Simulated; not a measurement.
**YCo5 (P6/mmm): from the first guess to the electronic structure**

Task: find the zero-pressure cell of YCo5 (P6/mmm) and describe its electrons.

Computed with an electronic-structure code (DFT LDA, scalar-relativistic, plane waves, PAW, unless a step's input says otherwise).

**The experiment to reproduce.**

From “Magnetic properties of YCo5 compound at high pressure”, 2018, arxiv:1806.04650, for a powder of YCo5 at 290 K: lattice constant a 4.945 ± 0.003 Å; lattice constant c 3.968 ± 0.004 Å.

The runs below are set against these values where they give the same quantity.

## Step 1: The structure to begin with

Symmetry: P6/mmm, No. 191, hexagonal system. The conventional cell has a = 4.942 Å, b = 4.942 Å, c = 3.976 Å, α = 90.00°, β = 90.00°, γ = 120.00°. Y (site symmetry 6/mmm) has 18 Co at 2.85 to 3.17 Å as nearest neighbours. Co (site symmetry -6m2) is surrounded by 6 Co at 2.45 Å. Co (site symmetry mmm) has 8 Co at 2.45 to 2.47 Å as nearest neighbours.

As a file:

```
Y Co
1.0
     4.94200    0.00000    0.00000
    -2.47100    4.27990    0.00000
     0.00000    0.00000    3.97600
Y Co
1 5
Direct
  0.00000 0.00000 0.00000
  0.33333 0.66667 0.00000
  0.66667 0.33333 0.00000
  0.50000 0.00000 0.50000
  0.50000 0.50000 0.50000
  0.00000 0.50000 0.50000
```

Starting moments: Co 1.50 μB.

## Step 2: Relaxing cell and atoms

File input.yaml:

```yaml
crystal:
  lattice:
    - [4.942, 0.0, 0.0]
    - [-2.471, 4.2798975455, 0.0]
    - [0.0, 0.0, 3.976]
  atoms:
    - { symbol: "Y", position: [0.0, 0.0, 0.0] }
    - { symbol: Co, position: [0.3333333333, 0.6666666667, 0.0], spin: 1.5 }
    - { symbol: Co, position: [0.6666666667, 0.3333333333, 0.0], spin: 1.5 }
    - { symbol: Co, position: [0.5, 0.0, 0.5], spin: 1.5 }
    - { symbol: Co, position: [0.5, 0.5, 0.5], spin: 1.5 }
    - { symbol: Co, position: [0.0, 0.5, 0.5], spin: 1.5 }
basis:
  ecutwfc: 420
  ecutrho_ratio: 4
kpoints:
  mp_grid: { grid: [10, 10, 10] }
hamiltonian:
  xc: lda
scf:
  occupations: { method: gaussian, width: 0.05 }
output:
  forces: true
  stress: true
  eigenvalues: true
  populations: true
magnetization:
  spin_polarized: true
relax:
  f_tol: 0.01
  max_steps: 60
  cell: { stress_tol: 0.04 }
```

The run is started by

```
dft run input.yaml --threads 2 --pin off --max-ram 5120MiB --backend cpu --events-out ev --progress --plain --runs-dir out
```

Output:

```text
Warning: RAYON_NUM_THREADS=2 ignored (pool sized by the plan → 2); use --threads N
Engine: dft, x86_64-unknown-linux-gnu
Pseudopotentials: kind: paw
Pseudopotential: Y, paw, valence charge 11, recommended cutoff 420 eV (normal), Y.paw
Pseudopotential: Co, paw, valence charge 17, recommended cutoff 420 eV (normal), Co.paw
Functional definition: SPW92
  exchange = slater_x
  correlation = pw_c
Crystal: 6 atoms, lattice volume = 84.097 Å³
Basis set: ecut = 420 eV, 1675 PW (Γ)
Bands: 63, of which v1, the nominal top of the filled ones, is band 48 counted from 1 (47 counted from 0)
Symmetry: 24 space group operations
Space group: P6/mmm (ITA 191), of the structure as read, at distance tolerance 4.4e-5 Å
Magnetic group: BNS 191.233 (UNI 1463), of the structure as read, at distance tolerance 4.4e-5 Å
k-points: 84 of 1000
Non-local potential: Y, projectors of the file, l = 0: 3, l = 1: 2, l = 2: 2, l = 3: 1
Non-local potential: Co, projectors of the file, l = 0: 3, l = 1: 2, l = 2: 3, l = 3: 1
PAW form: soft (Blöchl's): semilocal exchange-correlation on the pseudo side does not see the compensation charge
PAW frozen core: Y, regenerated for the run's functional, and the local potential with it (the file was generated under x = pbe(κ = 0.804, μ = 0.2195149727645171), c = pbe(β = 0.06672455060314922))
PAW frozen core: Co, regenerated for the run's functional, and the local potential with it (the file was generated under x = pbe(κ = 0.804, μ = 0.2195149727645171), c = pbe(β = 0.06672455060314922))
PAW one-centre angular grid: Y, 590 points (default); XC on 64 Gauss nodes
PAW one-centre angular grid: Co, 590 points (default); XC on 64 Gauss nodes
Initial density: superposition of atomic densities (chi_scale 0.1, normalization cell, long waves kept (reshape's long-wave potential 0.00 eV rms))
Starting moments: Σ|m| = 7.5 μB on 5 of 6 sites
Initial wavefunctions: pseudopotential atomic-orbital guess
Functional: x = slater, c = lda
SCF iter   1: F=—  HF=-29061.645887 eV  |F-HF|=—  |Δ(HF+E_count)|=         —  Δρ=1.11e-1 (↑7.15e-2 ↓1.11e-1)  dr2=1.69e1  dr2_m=4.06e-1  M=7.183 μB ∫|m|=7.802 μB  β_m=0.30  ethr=3.10e-3  ⟨swp⟩=5.3  Hψ=32276  notcnv=0  defer=41
Mixer restart at iter 1: flushing history
preconditioner: auto → Kerker (q_TF=auto, 2.789 Å⁻¹)  [metal: Δε(μ)=0.006 eV  Ē_g=8.227 eV  σ=0.050 eV  W_gap=0.07  n_scr=26 (ndim 8)  ℏωp=29.8 eV  f_vac=0.000  D(μ)=9.57/eV (n_scr^D=136)]
spin=Collinear: Kerker preconditioning applied to the charge; magnetization (m = ρ↑ − ρ↓) channel mixes plain (no charge-response kernel on spin).
SCF iter   2: F=—  HF=-29055.660215 eV  |F-HF|=—  |Δ(HF+E_count)|=    5.99e0  Δρ=3.67e-2 (↑2.08e-2 ↓3.67e-2)  dr2=4.83e-1  dr2_m=5.71e-1  M=7.480 μB ∫|m|=8.169 μB  β_m=0.32  ethr=3.10e-3  ⟨swp⟩=2.3  Hψ=19609  notcnv=0  defer=997
SCF iter   3: F=—  HF=-29056.864000 eV  |F-HF|=—  |Δ(HF+E_count)|=    1.20e0  Δρ=2.56e-2 (↑2.56e-2 ↓1.49e-2)  dr2=3.87e-1  dr2_m=2.72e-1  M=7.403 μB ∫|m|=8.198 μB  β_m=0.62  ethr=5.03e-4  ⟨swp⟩=3.0  Hψ=17451  notcnv=0  defer=1015
SCF iter   4: F=—  HF=-29059.075740 eV  |F-HF|=—  |Δ(HF+E_count)|=    2.21e0  Δρ=2.58e-2 (↑2.58e-2 ↓1.53e-2)  dr2=1.35e0  dr2_m=2.64e-2  M=7.147 μB ∫|m|=8.119 μB  β_m=0.79  ethr=4.04e-4  ⟨swp⟩=2.0  Hψ=15962  notcnv=0  defer=1015
SCF iter   5: F=—  HF=-29059.582754 eV  |F-HF|=—  |Δ(HF+E_count)|=   5.07e-1  Δρ=8.41e-3 (↑8.41e-3 ↓4.51e-3)  dr2=2.41e-1  dr2_m=6.29e-3  M=6.961 μB ∫|m|=8.008 μB  β_m=0.89  ethr=4.04e-4  ⟨swp⟩=2.4  Hψ=16411  notcnv=0  defer=1014
SCF iter   6: F=—  HF=-29059.570954 eV  |F-HF|=—  |Δ(HF+E_count)|=         —  Δρ=1.32e-2 (↑8.07e-3 ↓1.32e-2)  dr2=2.25e-1  dr2_m=8.10e-3  M=6.935 μB ∫|m|=8.082 μB  β_m=0.89  ethr=2.51e-4  ⟨swp⟩=2.8  Hψ=21724  notcnv=0  defer=993
Mixer restart at iter 6: flushing history
SCF iter   7: F=—  HF=-29059.663940 eV  |F-HF|=—  |Δ(HF+E_count)|=   9.30e-2  Δρ=1.79e-2 (↑1.46e-2 ↓1.79e-2)  dr2=4.72e-1  dr2_m=7.66e-3  M=6.947 μB ∫|m|=8.111 μB  β_m=0.50  ethr=2.35e-4  ⟨swp⟩=3.0  Hψ=21167  notcnv=0  defer=993
SCF iter   8: F=—  HF=-29059.583959 eV  |F-HF|=—  |Δ(HF+E_count)|=   8.00e-2  Δρ=3.36e-3 (↑3.36e-3 ↓3.08e-3)  dr2=1.36e-2  dr2_m=2.36e-3  M=6.969 μB ∫|m|=8.128 μB  β_m=0.82  ethr=2.35e-4  ⟨swp⟩=2.3  Hψ=17770  notcnv=0  defer=998
SCF iter   9: F=—  HF=-29059.579705 eV  |F-HF|=—  |Δ(HF+E_count)|=   4.25e-3  Δρ=9.19e-4 (↑9.19e-4 ↓8.52e-4)  dr2=2.11e-3  dr2_m=2.54e-6  M=6.985 μB ∫|m|=8.146 μB  β_m=0.74  ethr=1.42e-5  ⟨swp⟩=2.0  Hψ=19910  notcnv=0  defer=998
SCF iter  10: F=—  HF=-29059.579343 eV  |F-HF|=—  |Δ(HF+E_count)|=   3.62e-4  Δρ=1.50e-3 (↑1.18e-3 ↓1.50e-3)  dr2=3.02e-3  dr2_m=4.24e-5  M=6.982 μB ∫|m|=8.141 μB  β_m=0.65  ethr=2.20e-6  ⟨swp⟩=2.0  Hψ=19810  notcnv=0  defer=998
SCF iter  11: F=—  HF=-29059.579273 eV  |F-HF|=—  |Δ(HF+E_count)|=   7.05e-5  Δρ=4.71e-4 (↑4.15e-4 ↓4.71e-4)  dr2=3.04e-4  dr2_m=9.39e-6  M=6.979 μB ∫|m|=8.137 μB  β_m=0.82  ethr=2.20e-6  ⟨swp⟩=2.0  Hψ=14098  notcnv=0  defer=998
SCF iter  12: F=—  HF=-29059.579267 eV  |F-HF|=—  |Δ(HF+E_count)|=   5.61e-6  Δρ=5.69e-5 (↑5.69e-5 ↓3.32e-5)  dr2=2.91e-6  dr2_m=5.89e-7  M=6.978 μB ∫|m|=8.136 μB  β_m=0.91  ethr=3.17e-7  ⟨swp⟩=2.2  Hψ=18294  notcnv=0  defer=998
SCF iter  13: F=—  HF=-29059.579267 eV  |F-HF|=—  |Δ(HF+E_count)|=   3.93e-7  Δρ=4.90e-5 (↑2.06e-5 ↓4.90e-5)  dr2=2.68e-6  dr2_m=2.27e-7  M=6.978 μB ∫|m|=8.136 μB  β_m=0.96  ethr=3.03e-9  ⟨swp⟩=2.0  Hψ=17235  notcnv=0  defer=998
SCF iter  14: F=—  HF=-29059.579267 eV  |F-HF|=—  |Δ(HF+E_count)|=   6.07e-8  Δρ=1.91e-5 (↑1.58e-5 ↓1.91e-5)  dr2=6.83e-7  dr2_m=2.04e-8  M=6.978 μB ∫|m|=8.136 μB  β_m=0.89  ethr=2.80e-9  ⟨swp⟩=2.0  Hψ=13324  notcnv=0  defer=998
SCF iter  15: F=—  HF=-29059.579267 eV  |F-HF|=—  |Δ(HF+E_count)|=   9.88e-8  Δρ=1.10e-5 (↑2.80e-6 ↓1.10e-5)  dr2=7.51e-8  dr2_m=2.60e-8  M=6.978 μB ∫|m|=8.135 μB  β_m=0.94  ethr=7.12e-10  ⟨swp⟩=2.0  Hψ=13265  notcnv=0  defer=998
SCF iter  16: F=-29059.579267 eV  HF=-29059.579267 eV  |F-HF|=1.50e-8  |Δ(HF+E_count)|=   9.96e-9  Δρ=3.96e-6 (↑1.66e-6 ↓3.96e-6)  dr2=1.76e-8  dr2_m=1.45e-9  M=6.978 μB ∫|m|=8.135 μB  ethr=7.83e-11  ⟨swp⟩=7.4  Hψ=38571  notcnv=0
SCF 1 converged in 16 iterations: F = -29059.579267 eV  dr2 = 1.76e-8
relax step   1: F+E_penalty+E_count = -29059.57926671 eV  Δ(F+E_penalty+E_count) = +0.000e0 eV  max|allowed force component| = 1.388e-17 eV/Å  Δτ_max = 0.0000 Å  P = -15.310 GPa  Ω = 84.097 Å³  (16 SCF iters, dr2 threshold 1.00e-7 eV, accepted)
[... from here on, the SCF cycles and remarks between the steps are left out ...]
relax step   2: F+E_penalty+E_count = -29059.98970846 eV  Δ(F+E_penalty+E_count) = -4.104e-1 eV  max|allowed force component| = 3.238e-17 eV/Å  Δτ_max = 0.0000 Å  P = -3.512 GPa  Ω = 77.476 Å³  energy of the carried Pulay correction = +7.903e-3 eV  (13 SCF iters, dr2 threshold 6.00e-7 eV, accepted)
relax step   3: F+E_penalty+E_count = -29060.00855771 eV  Δ(F+E_penalty+E_count) = -1.885e-2 eV  max|allowed force component| = 1.836e-17 eV/Å  Δτ_max = 0.0000 Å  P = +0.620 GPa  Ω = 75.793 Å³  energy of the carried Pulay correction = +1.002e-2 eV  (10 SCF iters, dr2 threshold 6.00e-7 eV, accepted)
relax step   4: F+E_penalty+E_count = -29060.00920107 eV  Δ(F+E_penalty+E_count) = -6.434e-4 eV  max|allowed force component| = 2.506e-17 eV/Å  Δτ_max = 0.0000 Å  P = +0.023 GPa  Ω = 76.048 Å³  energy of the carried Pulay correction = +9.695e-3 eV  (8 SCF iters, dr2 threshold 6.00e-7 eV, accepted)
relax step   5: F+E_penalty+E_count = -29060.00929251 eV  Δ(F+E_penalty+E_count) = -9.143e-5 eV  max|allowed force component| = 1.118e-17 eV/Å  Δτ_max = 0.0000 Å  P = -0.009 GPa  Ω = 76.075 Å³  energy of the carried Pulay correction = +9.662e-3 eV  (7 SCF iters, dr2 threshold 1.17e-7 eV, accepted)
relax step   6: F+E_penalty+E_count = -29060.00394069 eV  Δ(F+E_penalty+E_count) = +5.352e-3 eV  max|allowed force component| = 1.099e-17 eV/Å  Δτ_max = 0.0000 Å  P = -0.146 GPa  Ω = 76.075 Å³  stress off target by 1.56e-1 GPa  SCF on the basis re-selected at this cell (its energy is not comparable with the rows above)  (15 SCF iters)
relax step   7: F+E_penalty+E_count = -29060.00403845 eV  Δ(F+E_penalty+E_count) = -9.776e-5 eV  max|allowed force component| = 1.687e-17 eV/Å  Δτ_max = 0.0000 Å  P = +0.001 GPa  Ω = 76.017 Å³  energy of the carried Pulay correction = +7.159e-5 eV  (12 SCF iters, dr2 threshold 6.08e-8 eV, accepted)
relax step   8: F+E_penalty+E_count = -29060.00396639 eV  Δ(F+E_penalty+E_count) = +7.206e-5 eV  max|allowed force component| = 1.821e-17 eV/Å  Δτ_max = 0.0000 Å  P = -0.001 GPa  Ω = 76.017 Å³  stress off target by 8.27e-4 GPa  SCF on the basis re-selected at this cell (its energy is not comparable with the rows above)  (10 SCF iters)
basis re-selected at this cell: Δ(F+E_penalty+E_count) = +7.206e-5 eV, ΔP = -0.002 GPa vs the last step (what re-selecting the basis moved, of the pressure what is left beyond the Pulay correction that the steps carried, after the strain that the cell walked since its last selection, with what the two solves' SCF thresholds leave and, on support functions, any second-order correction that the steps lacked; it is no measure of the basis error at this ecutwfc). This SCF's stress stands 8.27e-4 GPa from its target on what of the cell is left free (relax.cell.stress_tol is 4.00e-2 GPa) and its largest allowed force component is 1.82e-17 eV/Å (relax.f_tol is 1.00e-2 eV/Å): within both
SCF converged after 10 iterations
Magnetization: 6.5778 μB (51.2889 up, 44.7111 down)
Absolute magnetization: 7.5351 μB (∫|ρ↑−ρ↓|, with the PAW one-centre terms)
Spin contamination: 0.1601 ħ² per cell (⟨S²⟩ above its minimum at these occupations)
Per-site moments (μB) at R_I (Å): [(-0.13008355290981194, 1.1361044310851367), (1.3959362510160194, 0.9775314251180244), (1.3959362510160194, 0.9775314251180244), (1.408875176963242, 0.9775314251180244), (1.4088751769632426, 0.9775314251180244), (1.408875176963243, 0.9775314251180244)]
Free energy (F): -29060.003966 eV
Harris-Foulkes:  -29060.003966 eV  (|F-HF|=0.00e0)
Internal energy: -29059.991591 eV  (E = F + TS)
E sigma→0 (E₀):  -29059.997779 eV
Entropy (-TS):   -0.012375 eV (-2.063 meV/atom)
Fermi energy:    17.132438 eV
--- Per-component energies (eV) ---
  E_band       = -1361.571183
  E_kinetic    = 2594.820743
  E_local      = -17176.160037  (includes V_loc(G=0)·N_el)
  E_nonlocal   = 2350.680993
  E_hartree    = 7304.446865
  E_xc         = -965.511680
  E_vxc        = -1229.128923  (∫ρ·V_xc dr)
  E_paw        = -9990.489794  (= ΣΔE_a)
  E_vpaw       = -2510.677611  (= ΣTr[D̂ρ^β])
  E_aug_tail   = 0.000148  (compensation charges beyond the density's cutoff)
  E_ewald      = -13180.199668
  E_core_change = 2.420839  (= ΣΔE_core)
  E_smearing   = -0.012375  (= −TS)
  E_closure    = 0.000000  (closes the sum)
  Σ components = -29060.003966   (vs F -29060.003966, Δ=0.00e0)
--- Forces (eV/Å), atoms counted from 1 ---
  atom   1  Y     -0.00000000    -0.00000000     0.00000000
  atom   2  Co     0.00000000    -0.00000000     0.00000000
  atom   3  Co    -0.00000000     0.00000000     0.00000000
  atom   4  Co     0.00000000     0.00000000     0.00000000
  atom   5  Co    -0.00000000     0.00000000     0.00000000
  atom   6  Co     0.00000000     0.00000000     0.00000000
  max |Σ_I F_I| component: 3.95e-28 eV/Å
--- Stress (GPa, compression-positive) ---
       -0.000827      -0.000000       0.000000
        0.000000      -0.000827       0.000000
        0.000000       0.000000      -0.000462
  P = ⅓ Tr σ = -0.0007 GPa (-0.007 kbar)
--- Band table (eV; the first three rows and the last of 168) ---
  k-point 0 ↑: bands = ["-77.9277", "-77.8607", "-77.8607", "-77.8229", "-77.8114", "-41.8385", "-41.8002", "-41.6360", "-41.6360", "-41.5867", "-41.5288", "-41.5288", "-41.4895", "-41.4895", "-41.4565", "-41.4565", "-41.4028", "-41.4028", "-41.3915", "-41.3619", "-24.1734", "-4.3755", "-4.3755", "-4.2302", "8.8419", "11.8258", "13.0727", "13.0727", "13.1139", "13.1139", "13.2004", "13.2644", "13.4879", "13.4879", "13.9798", "14.4328", "14.4328", "14.8814", "14.8814", "15.2887", "15.3440", "15.3440", "15.7443", "15.7612", "15.7612", "16.0220", "16.0220", "17.0297", "17.0297", "17.0696", "18.5121", "18.6698", "18.6698", "18.6885", "19.5026", "19.9581", "19.9581", "21.7946", "21.7946", "26.1016", "26.3587", "26.3587", "28.3910"]
[... 3 lines left out ...]
--- Relaxed structure (6 steps of the walk, 6 accepted, 2 SCFs on fresh bases) ---
  F+E_penalty+E_count = -29060.00396639 eV   max|allowed force component| = 1.821e-17 eV/Å   (the final SCF, on the basis selected at the relaxed cell)
  cell:  # Å, volume = 76.0166 Å³
    - [4.770401448105676, 0.0, 0.0]
    - [-2.385200724052838, 4.1312888403095895, 0.0]
    - [0.0, 0.0, 3.8571650866013347]
  atoms:
    - { symbol: Y, position: [2.4198773968950363e-34, 2.1984101603160313e-34, 0.0] }
    - { symbol: Co, position: [0.33333333333333326, 0.6666666666666666, 0.0] }
    - { symbol: Co, position: [0.6666666666666666, 0.33333333333333326, 0.0] }
    - { symbol: Co, position: [0.49999999999999994, 4.3593207869806163e-35, 0.49999999999999994] }
    - { symbol: Co, position: [0.49999999999999994, 0.49999999999999994, 0.49999999999999994] }
    - { symbol: Co, position: [0.0, 0.49999999999999994, 0.49999999999999994] }
--- Löwdin populations: 6 sites ---
  site symbol       q [e]    m [muB]
     0      Y     11.2041    -0.3514
     1     Co     16.7465     1.4148
     2     Co     16.7465     1.4148
     3     Co     16.7781     1.4254
     4     Co     16.7781     1.4254
     5     Co     16.7781     1.4254
  spilling = 0.010088 (of n_electrons = 96.000000)
```

Wall time 5.8 min (2 threads of Intel Xeon Platinum 8259CL at 2.50GHz (Skylake/Cascade Lake), shared host); peak memory 0.99 GiB.

How the relaxation went:

```tsv
step	energy from step 1 (meV/atom)	largest force component (eV/Å)	pressure (GPa)	volume (Å³/atom)
1	0.0	0.000	-15.31	14.016
2	-68.4	0.000	-3.51	12.913
3	-71.5	0.000	0.62	12.632
4	-71.7	0.000	0.02	12.675
5	-71.7	0.000	-0.01	12.679
6	-70.8	0.000	-0.15	12.679
7	-70.8	0.000	0.00	12.669
8	-70.8	0.000	0.00	12.669
```

Step 1 is the start. Step 6 repeats a cell on a basis chosen anew, so the energy can jump there without a move. Step 8 repeats the geometry before it on a plane-wave basis chosen anew for the final cell, which leaves the energy as it was.

In short: volume 12.669 Å³/atom, pressure 0.00 GPa, a metal on this mesh, moments in the atoms' spheres Y -0.13; Co 1.40, 1.41 μB.

(Continued in part 2 of 3.)
